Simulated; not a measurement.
# Li3ZrN2: from a guess to a relaxed structure, part 2 of 3

The task: take a trial cell of Li3ZrN2 to zero force and stress.

DFT PBE, scalar-relativistic, plane waves, PAW.

### 4 Spin check on a coarse mesh

Contents of input.yaml:

```yaml
crystal:
  lattice:
    - [4.0781211772, 0.0, 0.0]
    - [0.0, 4.0781211772, 0.0]
    - [0.0, 0.0, 4.7965871774]
  atoms:
    - { symbol: Li, position: [0.0, 0.0, 0.0] }
    - { symbol: Li, position: [0.5, 0.0, 0.5168264436] }
    - { symbol: Li, position: [0.0, 0.5, 0.4831735564] }
    - { symbol: Zr, position: [0.5, 0.5, 0.0], spin: 1.0 }
    - { symbol: "N", position: [0.5, 0.0, 0.1259668449] }
    - { symbol: "N", position: [0.0, 0.5, 0.8740331551] }
basis:
  ecutwfc: 420
kpoints:
  mp_grid: { grid: [4, 4, 4] }
hamiltonian:
  xc: pbe
scf:
  occupations: { method: gaussian, width: 0.1 }
  lower_state_search: "off"
output:
  forces: true
  stress: true
  eigenvalues: true
  populations: true
magnetization:
  spin_polarized: true
```

Run with:

```bash
$ dft run input.yaml --threads 1 --pin off --max-ram 2560MiB --backend cpu --events-out ev --progress --plain --runs-dir out
```

Log, shortened:

```text
[...]
SCF converged after 16 iterations
Magnetization: 0.0000 μB (15.5000 up, 15.5000 down)
Absolute magnetization: 0.0000 μB (∫|ρ↑−ρ↓|, with the PAW one-centre terms)
Spin contamination: 0.0000 ħ² per cell (⟨S²⟩ above its minimum at these occupations)
[...]
       -0.000000       0.000000       0.121911
  P = ⅓ Tr σ = 0.0173 GPa (0.173 kbar)
--- Band table (eV; the first three rows and the last of 36) ---
[... band rows left out ...]
[...]
--- Löwdin populations: 6 sites ---
  site symbol       q [e]    m [muB]
     0     Li      2.3232    -0.0000
     1     Li      2.4195    -0.0000
     2     Li      2.4195    -0.0000
     3     Zr     11.3980     0.0000
     4      N      6.0477     0.0000
     5      N      6.0477     0.0000
  spilling = 0.011106 (of n_electrons = 31.000000)
```

It took 25 s on 1 thread of Intel Xeon at 2.50GHz (Skylake/Cascade Lake), shared host; peak memory 0.37 GiB.

Site by site:

```tsv
atom	Löwdin electrons
Li1	2.32
Li2	2.42
Li3	2.42
Zr4	11.40
N5	6.05
N6	6.05
```

The Löwdin counts miss 0.35 of the 31 electrons, which the atomic orbitals do not span, so they are no charges.

The same cell is solved with trial moments on Zr. The largest site moment that stays is 0.00 μB and the cell's total 0.00 μB. The workflow keeps spin only above 0.25 μB on a site, so the next run goes without spin.

### 5 Final relaxation

The end of the coarse run is made exact in the group found at a tolerance of 0.06 Å and reduced to its primitive cell.

Contents of input.yaml:

```yaml
crystal:
  lattice:
    - [4.0781211772, 0.0, 0.0]
    - [0.0, 4.0781211772, 0.0]
    - [0.0, 0.0, 4.7965871774]
  atoms:
    - { symbol: Li, position: [0.0, 0.0, 0.0] }
    - { symbol: Li, position: [0.5, 0.0, 0.5168264436] }
    - { symbol: Li, position: [0.0, 0.5, 0.4831735564] }
    - { symbol: Zr, position: [0.5, 0.5, 0.0] }
    - { symbol: "N", position: [0.5, 0.0, 0.1259668449] }
    - { symbol: "N", position: [0.0, 0.5, 0.8740331551] }
basis:
  ecutwfc: 420
kpoints:
  mp_grid: { grid: [10, 10, 8] }
hamiltonian:
  xc: pbe
scf:
  occupations: { method: gaussian, width: 0.1 }
output:
  forces: true
  stress: true
  eigenvalues: true
relax:
  adjacent_minimum: "off"
  f_tol: 0.01
  max_steps: 80
  cell: { stress_tol: 0.05 }
```

Run with:

```bash
$ dft run input.yaml --threads 1 --pin off --max-ram 2560MiB --backend cpu --events-out ev --progress --plain --runs-dir out
```

Log:

```text
Warning: RAYON_NUM_THREADS=1 ignored (pool sized by the plan → 1); use --threads N
Engine: dft, x86_64-unknown-linux-gnu
Pseudopotentials: kind: paw
Pseudopotential: Li, paw, valence charge 3, recommended cutoff 420 eV (normal), Li.paw
Pseudopotential: Zr, paw, valence charge 12, recommended cutoff 420 eV (normal), Zr.paw
Pseudopotential: N, paw, valence charge 5, recommended cutoff 420 eV (normal), N.paw
Functional definition: PBE
  parameter kappa = 0.804
  parameter beta = 0.06672455060314922
  exchange = pbe_x(kappa = kappa, mu = beta*pi^2/3)
  correlation = pbe_c(beta = beta)
Crystal: 6 atoms, lattice volume = 79.772 Å³
Basis set: ecut = 420 eV, 1561 PW (Γ), exchange–correlation on 60×60×72 points (8 copies of the dense FFT grid, shifted against one another)
Bands: 22, of which v1, the nominal top of the filled ones, is band 16 counted from 1 (15 counted from 0)
Symmetry: 8 space group operations
Space group: P-4m2 (ITA 115), of the structure as read, at distance tolerance 4.3e-5 Å
k-points: 105 of 800 (time reversal used)
Non-local potential: Li, projectors of the file, l = 0: 3, l = 1: 2, l = 2: 1
Non-local potential: Zr, projectors of the file, l = 0: 3, l = 1: 2, l = 2: 2, l = 3: 2
Non-local potential: N, projectors of the file, l = 0: 2, l = 1: 2, l = 2: 1
PAW form: soft (Blöchl's): semilocal exchange-correlation on the pseudo side does not see the compensation charge
PAW one-centre angular grid: Li, 110 points (default); XC on 64 Gauss nodes
PAW one-centre angular grid: Zr, 590 points (default); XC on 64 Gauss nodes
PAW one-centre angular grid: N, 110 points (default); XC on 64 Gauss nodes
Initial density: superposition of atomic densities (neutral atoms: chi_scale 0, normalization atom), corrected by the library's trained network
Initial wavefunctions: pseudopotential atomic-orbital guess
Functional: x = pbe(κ = 0.804, μ = 0.2195149727645171), c = pbe(β = 0.06672455060314922)
SCF iter   1: F=—  HF=-5570.030797 eV  |F-HF|=—  |Δ(HF+E_count)|=         —  Δρ=5.06e-3  dr2=1.77e-2  ethr=1.77e-3  ⟨swp⟩=5.6  Hψ=10604  notcnv=0
preconditioner: auto → Kerker (q_TF=auto, 2.331 Å⁻¹)  [metal: Δε(μ)=0.052 eV  Ē_g=8.602 eV  σ=0.100 eV  W_gap=0.28  n_scr=18 (ndim 8)  ℏωp=17.1 eV  f_vac=0.000  D(μ)=1.19/eV (n_scr^D=6)]
SCF iter   2: F=—  HF=-5570.028659 eV  |F-HF|=—  |Δ(HF+E_count)|=   2.14e-3  Δρ=2.54e-3  dr2=5.04e-3  ethr=5.72e-5  ⟨swp⟩=1.0  Hψ=3166  notcnv=0
SCF iter   3: F=—  HF=-5570.028203 eV  |F-HF|=—  |Δ(HF+E_count)|=   4.56e-4  Δρ=4.06e-4  dr2=2.98e-4  ethr=1.62e-5  ⟨swp⟩=2.4  Hψ=2954  notcnv=0
SCF iter   4: F=—  HF=-5570.028182 eV  |F-HF|=—  |Δ(HF+E_count)|=   2.13e-5  Δρ=1.31e-4  dr2=3.52e-5  ethr=9.62e-7  ⟨swp⟩=2.1  Hψ=2928  notcnv=0
SCF iter   5: F=—  HF=-5570.028228 eV  |F-HF|=—  |Δ(HF+E_count)|=   4.60e-5  Δρ=4.06e-5  dr2=2.09e-6  ethr=1.14e-7  ⟨swp⟩=2.0  Hψ=2868  notcnv=0
SCF iter   6: F=—  HF=-5570.028227 eV  |F-HF|=—  |Δ(HF+E_count)|=   3.14e-7  Δρ=1.20e-5  dr2=1.93e-7  ethr=6.75e-9  ⟨swp⟩=2.3  Hψ=3432  notcnv=0
SCF iter   7: F=-5570.028227 eV  HF=-5570.028227 eV  |F-HF|=1.06e-9  |Δ(HF+E_count)|=   1.52e-8  Δρ=2.93e-6  dr2=1.02e-8  ethr=3.23e-10  ⟨swp⟩=7.7  Hψ=8122  notcnv=0
SCF 1 converged in 7 iterations: F = -5570.028227 eV  dr2 = 1.02e-8
relax step   1: F+E_penalty+E_count = -5570.02822747 eV  Δ(F+E_penalty+E_count) = +0.000e0 eV  max|allowed force component| = 1.814e-2 eV/Å  Δτ_max = 0.0000 Å  P = +0.047 GPa  Ω = 79.772 Å³  (7 SCF iters, dr2 threshold 1.00e-7 eV, accepted)
Crystal: 6 atoms, lattice volume = 79.813 Å³
Basis set: ecut = 420 eV, 1575 PW (Γ), exchange–correlation on 60×60×72 points (8 copies of the dense FFT grid, shifted against one another)
Initial density: handed on by an earlier stage of this run
Initial wavefunctions: those handed on with the density
iter 1 solved again at ethr=5.45e-7 eV; its pass at ethr=3.10e-3 eV (dr2=1.69e-4 eV) is discarded
SCF iter   1: F=—  HF=-5570.028970 eV  |F-HF|=—  |Δ(HF+E_count)|=         —  Δρ=4.84e-4  dr2=1.29e-4  ethr=5.45e-7  ⟨swp⟩=2.0  Hψ=12107  notcnv=0
preconditioner: auto → Kerker (q_TF=auto, 2.330 Å⁻¹)  [metal: Δε(μ)=0.049 eV  Ē_g=8.566 eV  σ=0.100 eV  W_gap=0.27  n_scr=18 (ndim 8)  ℏωp=17.1 eV  f_vac=0.000  D(μ)=1.23/eV (n_scr^D=6)]
SCF iter   2: F=—  HF=-5570.029041 eV  |F-HF|=—  |Δ(HF+E_count)|=   7.03e-5  Δρ=2.83e-4  dr2=5.65e-5  ethr=4.16e-7  ⟨swp⟩=1.0  Hψ=2310  notcnv=0
SCF iter   3: F=—  HF=-5570.029040 eV  |F-HF|=—  |Δ(HF+E_count)|=   6.77e-7  Δρ=4.19e-5  dr2=4.05e-6  ethr=1.82e-7  ⟨swp⟩=1.1  Hψ=2338  notcnv=0
SCF iter   4: F=—  HF=-5570.029039 eV  |F-HF|=—  |Δ(HF+E_count)|=   9.84e-7  Δρ=1.58e-5  dr2=3.49e-7  ethr=1.31e-8  ⟨swp⟩=2.1  Hψ=2785  notcnv=0
iter 5 did not close the SCF: its close was put off for the readings that it lacked (scf_convergence_deferred on its scf_iter line)
SCF iter   5: F=-5570.029039 eV  HF=-5570.029039 eV  |F-HF|=4.07e-9  |Δ(HF+E_count)|=   1.71e-8  Δρ=4.94e-6  dr2=3.25e-8  ethr=1.13e-9  ⟨swp⟩=2.1  Hψ=2897  notcnv=0
SCF iter   6: F=-5570.029039 eV  HF=-5570.029039 eV  |F-HF|=7.67e-10  |Δ(HF+E_count)|=   8.16e-9  Δρ=1.45e-6  dr2=2.79e-9  ethr=1.05e-10  ⟨swp⟩=2.4  Hψ=6819  notcnv=0
SCF 2 converged in 6 iterations: F = -5570.029039 eV  dr2 = 2.79e-9
relax step   2: F+E_penalty+E_count = -5570.02903892 eV  Δ(F+E_penalty+E_count) = -8.115e-4 eV  max|allowed force component| = 3.357e-3 eV/Å  Δτ_max = 0.0073 Å  P = -0.014 GPa  Ω = 79.813 Å³  energy of the carried Pulay correction = -5.882e-5 eV  (6 SCF iters, dr2 threshold 2.66e-7 eV, accepted)
Crystal: 6 atoms, lattice volume = 79.478 Å³
Basis set: ecut = 420 eV, 1543 PW (Γ), exchange–correlation on 60×60×72 points (8 copies of the dense FFT grid, shifted against one another)
iter 1 solved again at ethr=2.77e-6 eV; its pass at ethr=3.10e-3 eV (dr2=8.58e-4 eV) is discarded
SCF iter   1: F=—  HF=-5570.031118 eV  |F-HF|=—  |Δ(HF+E_count)|=         —  Δρ=1.19e-3  dr2=8.78e-4  ethr=2.77e-6  ⟨swp⟩=2.0  Hψ=13318  notcnv=0
preconditioner: auto → Kerker (q_TF=auto, 2.332 Å⁻¹)  [metal: Δε(μ)=0.018 eV  Ē_g=8.565 eV  σ=0.100 eV  W_gap=0.10  n_scr=18 (ndim 8)  ℏωp=17.2 eV  f_vac=0.000  D(μ)=1.15/eV (n_scr^D=6)]
SCF iter   2: F=—  HF=-5570.031154 eV  |F-HF|=—  |Δ(HF+E_count)|=   3.54e-5  Δρ=7.21e-4  dr2=4.38e-4  ethr=2.77e-6  ⟨swp⟩=1.0  Hψ=2310  notcnv=0
SCF iter   3: F=—  HF=-5570.031146 eV  |F-HF|=—  |Δ(HF+E_count)|=   7.69e-6  Δρ=1.19e-4  dr2=2.45e-5  ethr=1.41e-6  ⟨swp⟩=2.5  Hψ=2935  notcnv=0
SCF iter   4: F=—  HF=-5570.031220 eV  |F-HF|=—  |Δ(HF+E_count)|=   7.42e-5  Δρ=3.98e-5  dr2=2.44e-6  ethr=7.91e-8  ⟨swp⟩=2.0  Hψ=2961  notcnv=0
SCF iter   5: F=—  HF=-5570.031221 eV  |F-HF|=—  |Δ(HF+E_count)|=   4.79e-7  Δρ=1.28e-5  dr2=2.40e-7  ethr=7.87e-9  ⟨swp⟩=2.1  Hψ=2831  notcnv=0
SCF iter   6: F=-5570.031221 eV  HF=-5570.031221 eV  |F-HF|=5.51e-9  |Δ(HF+E_count)|=   9.17e-8  Δρ=3.56e-6  dr2=1.62e-8  ethr=7.22e-10  ⟨swp⟩=4.1  Hψ=6446  notcnv=0
SCF 3 converged in 6 iterations: F = -5570.031221 eV  dr2 = 1.62e-8
relax step   3: F+E_penalty+E_count = -5570.03122062 eV  Δ(F+E_penalty+E_count) = -2.182e-3 eV  max|allowed force component| = 2.109e-2 eV/Å  Δτ_max = 0.0127 Å  P = -0.118 GPa  Ω = 79.478 Å³  energy of the carried Pulay correction = +4.231e-4 eV  (6 SCF iters, dr2 threshold 2.24e-7 eV, accepted)
[... from here on, the SCF cycles and remarks between the steps are left out ...]
relax step   4: F+E_penalty+E_count = -5570.03337301 eV  Δ(F+E_penalty+E_count) = -2.152e-3 eV  max|allowed force component| = 1.191e-2 eV/Å  Δτ_max = 0.0187 Å  P = -0.123 GPa  Ω = 78.877 Å³  energy of the carried Pulay correction = +1.294e-3 eV  (7 SCF iters, dr2 threshold 3.94e-8 eV, accepted)
relax step   5: F+E_penalty+E_count = -5570.03499064 eV  Δ(F+E_penalty+E_count) = -1.618e-3 eV  max|allowed force component| = 1.370e-2 eV/Å  Δτ_max = 0.0179 Å  P = -0.008 GPa  Ω = 78.200 Å³  energy of the carried Pulay correction = +2.281e-3 eV  (6 SCF iters, dr2 threshold 4.91e-8 eV, accepted)
relax step   6: F+E_penalty+E_count = -5570.03614925 eV  Δ(F+E_penalty+E_count) = -1.159e-3 eV  max|allowed force component| = 1.684e-2 eV/Å  Δτ_max = 0.0210 Å  P = -0.031 GPa  Ω = 77.631 Å³  energy of the carried Pulay correction = +3.116e-3 eV  (7 SCF iters, dr2 threshold 1.17e-8 eV, accepted)
relax step   7: F+E_penalty+E_count = -5570.03743455 eV  Δ(F+E_penalty+E_count) = -1.285e-3 eV  max|allowed force component| = 3.868e-2 eV/Å  Δτ_max = 0.0328 Å  P = +0.193 GPa  Ω = 76.438 Å³  energy of the carried Pulay correction = +4.890e-3 eV  (7 SCF iters, dr2 threshold 3.78e-8 eV, rejected (line search))
relax step   8: F+E_penalty+E_count = -5570.03640926 eV  Δ(F+E_penalty+E_count) = -2.600e-4 eV  max|allowed force component| = 2.854e-2 eV/Å  Δτ_max = 0.0143 Å  P = +0.139 GPa  Ω = 77.383 Å³  energy of the carried Pulay correction = +3.483e-3 eV  (10 SCF iters, rejected (line search))
relax step   9: F+E_penalty+E_count = -5570.03610068 eV  Δ(F+E_penalty+E_count) = +4.857e-5 eV  max|allowed force component| = 3.848e-2 eV/Å  Δτ_max = 0.0026 Å  P = -0.151 GPa  Ω = 77.607 Å³  energy of the carried Pulay correction = +3.152e-3 eV  (9 SCF iters, rejected (line search))
relax step  10: F+E_penalty+E_count = -5570.03633470 eV  Δ(F+E_penalty+E_count) = -1.855e-4 eV  max|allowed force component| = 1.814e-3 eV/Å  Δτ_max = 0.0018 Å  P = +0.032 GPa  Ω = 77.550 Å³  energy of the carried Pulay correction = +3.236e-3 eV  (7 SCF iters, accepted)
relax step  11: F+E_penalty+E_count = -5570.03673938 eV  Δ(F+E_penalty+E_count) = -4.047e-4 eV  max|allowed force component| = 2.800e-3 eV/Å  Δτ_max = 0.0105 Å  P = -0.001 GPa  Ω = 77.331 Å³  energy of the carried Pulay correction = +3.560e-3 eV  (9 SCF iters, accepted)
relax step  12: F+E_penalty+E_count = -5570.03703999 eV  Δ(F+E_penalty+E_count) = -3.006e-4 eV  max|allowed force component| = 9.369e-4 eV/Å  Δτ_max = 0.0069 Å  P = -0.007 GPa  Ω = 77.137 Å³  energy of the carried Pulay correction = +3.848e-3 eV  (9 SCF iters, accepted)
relax step  13: F+E_penalty+E_count = -5570.03695704 eV  Δ(F+E_penalty+E_count) = +8.295e-5 eV  max|allowed force component| = 2.752e-4 eV/Å  Δτ_max = 0.0024 Å  P = -0.002 GPa  Ω = 77.195 Å³  energy of the carried Pulay correction = +3.762e-3 eV  (8 SCF iters, accepted)
relax step  14: F+E_penalty+E_count = -5570.03751469 eV  Δ(F+E_penalty+E_count) = -5.576e-4 eV  max|allowed force component| = 7.233e-4 eV/Å  Δτ_max = 0.0000 Å  P = -0.005 GPa  Ω = 77.195 Å³  stress off target by 1.48e-1 GPa  SCF on the basis re-selected at this cell (its energy is not comparable with the rows above)  (6 SCF iters)
relax step  15: F+E_penalty+E_count = -5570.03656910 eV  Δ(F+E_penalty+E_count) = +9.456e-4 eV  max|allowed force component| = 1.731e-2 eV/Å  Δτ_max = 0.0722 Å  P = +0.290 GPa  Ω = 75.379 Å³  energy of the carried Pulay correction = +2.585e-3 eV  (8 SCF iters, dr2 threshold 5.46e-8 eV, rejected (line search))
relax step  16: F+E_penalty+E_count = -5570.03844463 eV  Δ(F+E_penalty+E_count) = -9.299e-4 eV  max|allowed force component| = 6.535e-2 eV/Å  Δτ_max = 0.0141 Å  P = -0.269 GPa  Ω = 76.892 Å³  energy of the carried Pulay correction = +4.116e-4 eV  (10 SCF iters, accepted)
relax step  17: F+E_penalty+E_count = -5570.03946465 eV  Δ(F+E_penalty+E_count) = -1.020e-3 eV  max|allowed force component| = 1.372e-3 eV/Å  Δτ_max = 0.0111 Å  P = -0.000 GPa  Ω = 76.615 Å³  energy of the carried Pulay correction = +8.138e-4 eV  (6 SCF iters, dr2 threshold 4.67e-7 eV, accepted)
relax step  18: F+E_penalty+E_count = -5570.03893924 eV  Δ(F+E_penalty+E_count) = +5.254e-4 eV  max|allowed force component| = 1.595e-3 eV/Å  Δτ_max = 0.0000 Å  P = -0.012 GPa  Ω = 76.615 Å³  stress off target by 7.67e-2 GPa  SCF on the basis re-selected at this cell (its energy is not comparable with the rows above)  (6 SCF iters)
relax step  19: F+E_penalty+E_count = -5570.03933692 eV  Δ(F+E_penalty+E_count) = -3.977e-4 eV  max|allowed force component| = 4.160e-4 eV/Å  Δτ_max = 0.0074 Å  P = -0.008 GPa  Ω = 76.455 Å³  energy of the carried Pulay correction = +2.285e-4 eV  (6 SCF iters, dr2 threshold 1.47e-8 eV, accepted)
iter 1 solved again at ethr=2.25e-8 eV; its pass at ethr=3.10e-3 eV (dr2=6.97e-6 eV) is discarded
SCF iter   1: F=—  HF=-5570.038937 eV  |F-HF|=—  |Δ(HF+E_count)|=         —  Δρ=2.45e-5  dr2=6.02e-8  ethr=2.25e-8  ⟨swp⟩=3.0  Hψ=16568  notcnv=0
preconditioner: auto → Kerker (q_TF=auto, 2.347 Å⁻¹)  [metal: Δε(μ)=0.058 eV  Ē_g=8.625 eV  σ=0.100 eV  W_gap=0.31  n_scr=18 (ndim 8)  ℏωp=17.5 eV  f_vac=0.000  D(μ)=0.91/eV (n_scr^D=2)]
SCF iter   2: F=—  HF=-5570.039126 eV  |F-HF|=—  |Δ(HF+E_count)|=   1.89e-4  Δρ=1.21e-5  dr2=1.54e-8  ethr=1.94e-10  ⟨swp⟩=2.0  Hψ=3964  notcnv=0
SCF iter   3: F=—  HF=-5570.039126 eV  |F-HF|=—  |Δ(HF+E_count)|=   3.05e-7  Δρ=5.43e-6  dr2=4.87e-9  ethr=4.97e-11  ⟨swp⟩=2.2  Hψ=3065  notcnv=0
SCF iter   4: F=—  HF=-5570.039126 eV  |F-HF|=—  |Δ(HF+E_count)|=   6.75e-8  Δρ=5.41e-7  dr2=6.36e-10  ethr=1.57e-11  ⟨swp⟩=2.0  Hψ=3204  notcnv=0
iter 5 did not close the SCF: its close was put off for the readings that it lacked (scf_convergence_deferred on its scf_iter line)
SCF iter   5: F=-5570.039126 eV  HF=-5570.039126 eV  |F-HF|=1.82e-12  |Δ(HF+E_count)|=  1.26e-10  Δρ=1.94e-7  dr2=5.57e-11  ethr=2.05e-12  ⟨swp⟩=2.1  Hψ=2972  notcnv=0
SCF iter   6: F=-5570.039126 eV  HF=-5570.039126 eV  |F-HF|=9.09e-13  |Δ(HF+E_count)|=  9.09e-12  Δρ=4.30e-8  dr2=1.54e-12  ethr=1.00e-12  ⟨swp⟩=2.9  Hψ=7081  notcnv=0
SCF 20 converged in 6 iterations: F = -5570.039126 eV  dr2 = 1.54e-12
relax step  20: F+E_penalty+E_count = -5570.03912642 eV  Δ(F+E_penalty+E_count) = +2.105e-4 eV  max|allowed force component| = 4.732e-4 eV/Å  Δτ_max = 0.0000 Å  P = -0.012 GPa  Ω = 76.455 Å³  stress off target by 4.28e-2 GPa  SCF on the basis re-selected at this cell (its energy is not comparable with the rows above)  (6 SCF iters)
basis re-selected at this cell: Δ(F+E_penalty+E_count) = +2.105e-4 eV, ΔP = -0.004 GPa vs the last step (what re-selecting the basis moved, of the pressure what is left beyond the Pulay correction that the steps carried, after the strain that the cell walked since its last selection, with what the two solves' SCF thresholds leave and, on support functions, any second-order correction that the steps lacked; it is no measure of the basis error at this ecutwfc). This SCF's stress stands 4.28e-2 GPa from its target on what of the cell is left free (relax.cell.stress_tol is 5.00e-2 GPa) and its largest allowed force component is 4.73e-4 eV/Å (relax.f_tol is 1.00e-2 eV/Å): within both
SCF converged after 6 iterations
Free energy (F): -5570.039126 eV
Harris-Foulkes:  -5570.039126 eV  (|F-HF|=9.09e-13)
Internal energy: -5570.034599 eV  (E = F + TS)
E sigma→0 (E₀):  -5570.036862 eV
Entropy (-TS):   -0.004528 eV (-0.755 meV/atom)
Fermi energy:    6.830543 eV
--- Per-component energies (eV) ---
  E_band       = -400.620891
  E_kinetic    = 660.489626
  E_local      = -1774.965438  (includes V_loc(G=0)·N_el)
  E_nonlocal   = 70.007054
  E_hartree    = 592.931876
  E_xc         = -315.681372
  E_vxc        = -387.261221  (∫ρ·V_xc dr)
  E_paw        = -3270.182852  (= ΣΔE_a)
  E_vpaw       = -154.754878  (= ΣTr[D̂ρ^β])
  E_aug_tail   = 0.000228  (compensation charges beyond the density's cutoff)
  E_ewald      = -1532.633720
  E_smearing   = -0.004528  (= −TS)
  E_closure    = -0.000000  (closes the sum)
  Σ components = -5570.039126   (vs F -5570.039126, Δ=0.00e0)
--- Forces (eV/Å), atoms counted from 1 ---
  atom   1  Li     0.00000000     0.00000000    -0.00000000
  atom   2  Li    -0.00000000    -0.00000000     0.00044725
  atom   3  Li    -0.00000000    -0.00000000    -0.00044725
  atom   4  Zr    -0.00000000    -0.00000000     0.00000000
  atom   5  N      0.00000000     0.00000000    -0.00047318
  atom   6  N      0.00000000     0.00000000     0.00047318
  max |Σ_I F_I| component: 2.76e-16 eV/Å
--- Stress (GPa, compression-positive) ---
        0.003654      -0.000000      -0.000000
       -0.000000       0.003654      -0.000000
       -0.000000      -0.000000      -0.042792
  P = ⅓ Tr σ = -0.0118 GPa (-0.118 kbar)
--- Band table (eV; the first three rows and the last of 105) ---
  k-point 0: bands = ["-41.5080", "-38.9370", "-38.9212", "-37.8836", "-19.6862", "-19.6267", "-19.6267", "-6.6578", "-6.0724", "3.7175", "3.9773", "4.2928", "4.2928", "5.4357", "5.4357", "6.0185", "8.8160", "10.0493", "10.0493", "10.3901", "12.3015", "12.3015"]
  k-point 1: bands = ["-41.5078", "-38.9371", "-38.9211", "-37.8836", "-19.6895", "-19.6263", "-19.6263", "-6.6585", "-6.0827", "3.4531", "4.2660", "4.3233", "4.3233", "5.3828", "5.3828", "6.2562", "8.8306", "9.8998", "9.8998", "10.4843", "12.5570", "12.5570"]
  k-point 2: bands = ["-41.5073", "-38.9374", "-38.9211", "-37.8836", "-19.6974", "-19.6255", "-19.6255", "-6.6599", "-6.1075", "3.1796", "4.4095", "4.4095", "4.5922", "5.2435", "5.2435", "6.9511", "8.8664", "9.6371", "9.6371", "10.6804", "12.8448", "13.0324"]
  k-point 104: bands = ["-41.5021", "-38.9291", "-38.9291", "-37.8836", "-19.7368", "-19.7368", "-19.6984", "-5.4732", "-5.4732", "2.7151", "3.1382", "3.2274", "3.8579", "3.8579", "5.4734", "7.2907", "8.9238", "9.5003", "10.0347", "10.0347", "12.6447", "14.4520"]
--- Relaxed structure (17 steps of the walk, 13 accepted, 3 SCFs on fresh bases) ---
  F+E_penalty+E_count = -5570.03912642 eV   max|allowed force component| = 4.732e-4 eV/Å   (the final SCF, on the basis selected at the relaxed cell)
  cell:  # Å, volume = 76.4555 Å³
    - [4.205718901044434, 2.2806558744110287e-35, 1.2030459737518175e-32]
    - [6.841967623233086e-35, 4.205718901044434, 0.0]
    - [1.4149934837107137e-32, 0.0, 4.322432119660708]
  atoms:
    - { symbol: Li, position: [-5.820593732545815e-33, -1.23511139968725e-83, 1.6575985461125549e-19] }
    - { symbol: Li, position: [0.49999999999999994, 6.681911775230489e-52, 0.5348782864656533] }
    - { symbol: Li, position: [8.3324219609416e-33, 0.49999999999999994, 0.4651217135343464] }
    - { symbol: Zr, position: [0.49999999999999994, 0.49999999999999994, 1.6575985461125546e-19] }
    - { symbol: N, position: [0.49999999999999994, 6.681911775230489e-52, 0.1007723470041567] }
    - { symbol: N, position: [-9.94105461014924e-33, 0.49999999999999994, 0.8992276529958433] }
```

Wall time 13 min (1 thread of Intel Xeon at 2.50GHz (Skylake/Cascade Lake), shared host); peak memory 0.48 GiB.

Relaxation path:

```csv
step,energy from step 1 (eV/cell),largest force component (eV/Å),pressure (GPa),volume (Å³)
1,0.0000,0.0181,0.05,79.77
2,-0.0008,0.0034,-0.01,79.81
3,-0.0030,0.0211,-0.12,79.48
4,-0.0051,0.0119,-0.12,78.88
5,-0.0068,0.0137,-0.01,78.20
6,-0.0079,0.0168,-0.03,77.63
7,-0.0092,0.0387,0.19,76.44
8,-0.0082,0.0285,0.14,77.38
9,-0.0079,0.0385,-0.15,77.61
10,-0.0081,0.0018,0.03,77.55
11,-0.0085,0.0028,0.00,77.33
12,-0.0088,0.0009,-0.01,77.14
13,-0.0087,0.0003,0.00,77.19
14,-0.0093,0.0007,-0.01,77.19
15,-0.0083,0.0173,0.29,75.38
16,-0.0102,0.0654,-0.27,76.89
17,-0.0112,0.0014,0.00,76.62
18,-0.0107,0.0016,-0.01,76.62
19,-0.0111,0.0004,-0.01,76.46
20,-0.0109,0.0005,-0.01,76.46
```

Step 1 is the start. Steps 14, 18, 20 each repeat the geometry before them on a plane-wave basis chosen anew, so the energy can jump there without any move. Steps 7, 8, 9, 15 were tried and not accepted. The walk judges its steps with a correction for the finite basis (Pulay term) that this column leaves out, so accepted steps can climb here and lower ones be refused.

|  | before | after | change |
| --- | --- | --- | --- |
| a (Å) | 4.078 | 4.206 | +3.1 % |
| b (Å) | 4.078 | 4.206 | +3.1 % |
| c (Å) | 4.797 | 4.322 | -9.9 % |
| volume (Å³/atom) | 13.30 | 12.74 | -4.2 % |
| shortest distance (Å) | 1.875 | 1.876 | +0.1 % |
| space group (0.01 Å) | P-4m2 | P-4m2 | same |

Forces and stress were held to the start's 8 operations: a distortion of lower symmetry was not tested.

[end of part 2 of 3]
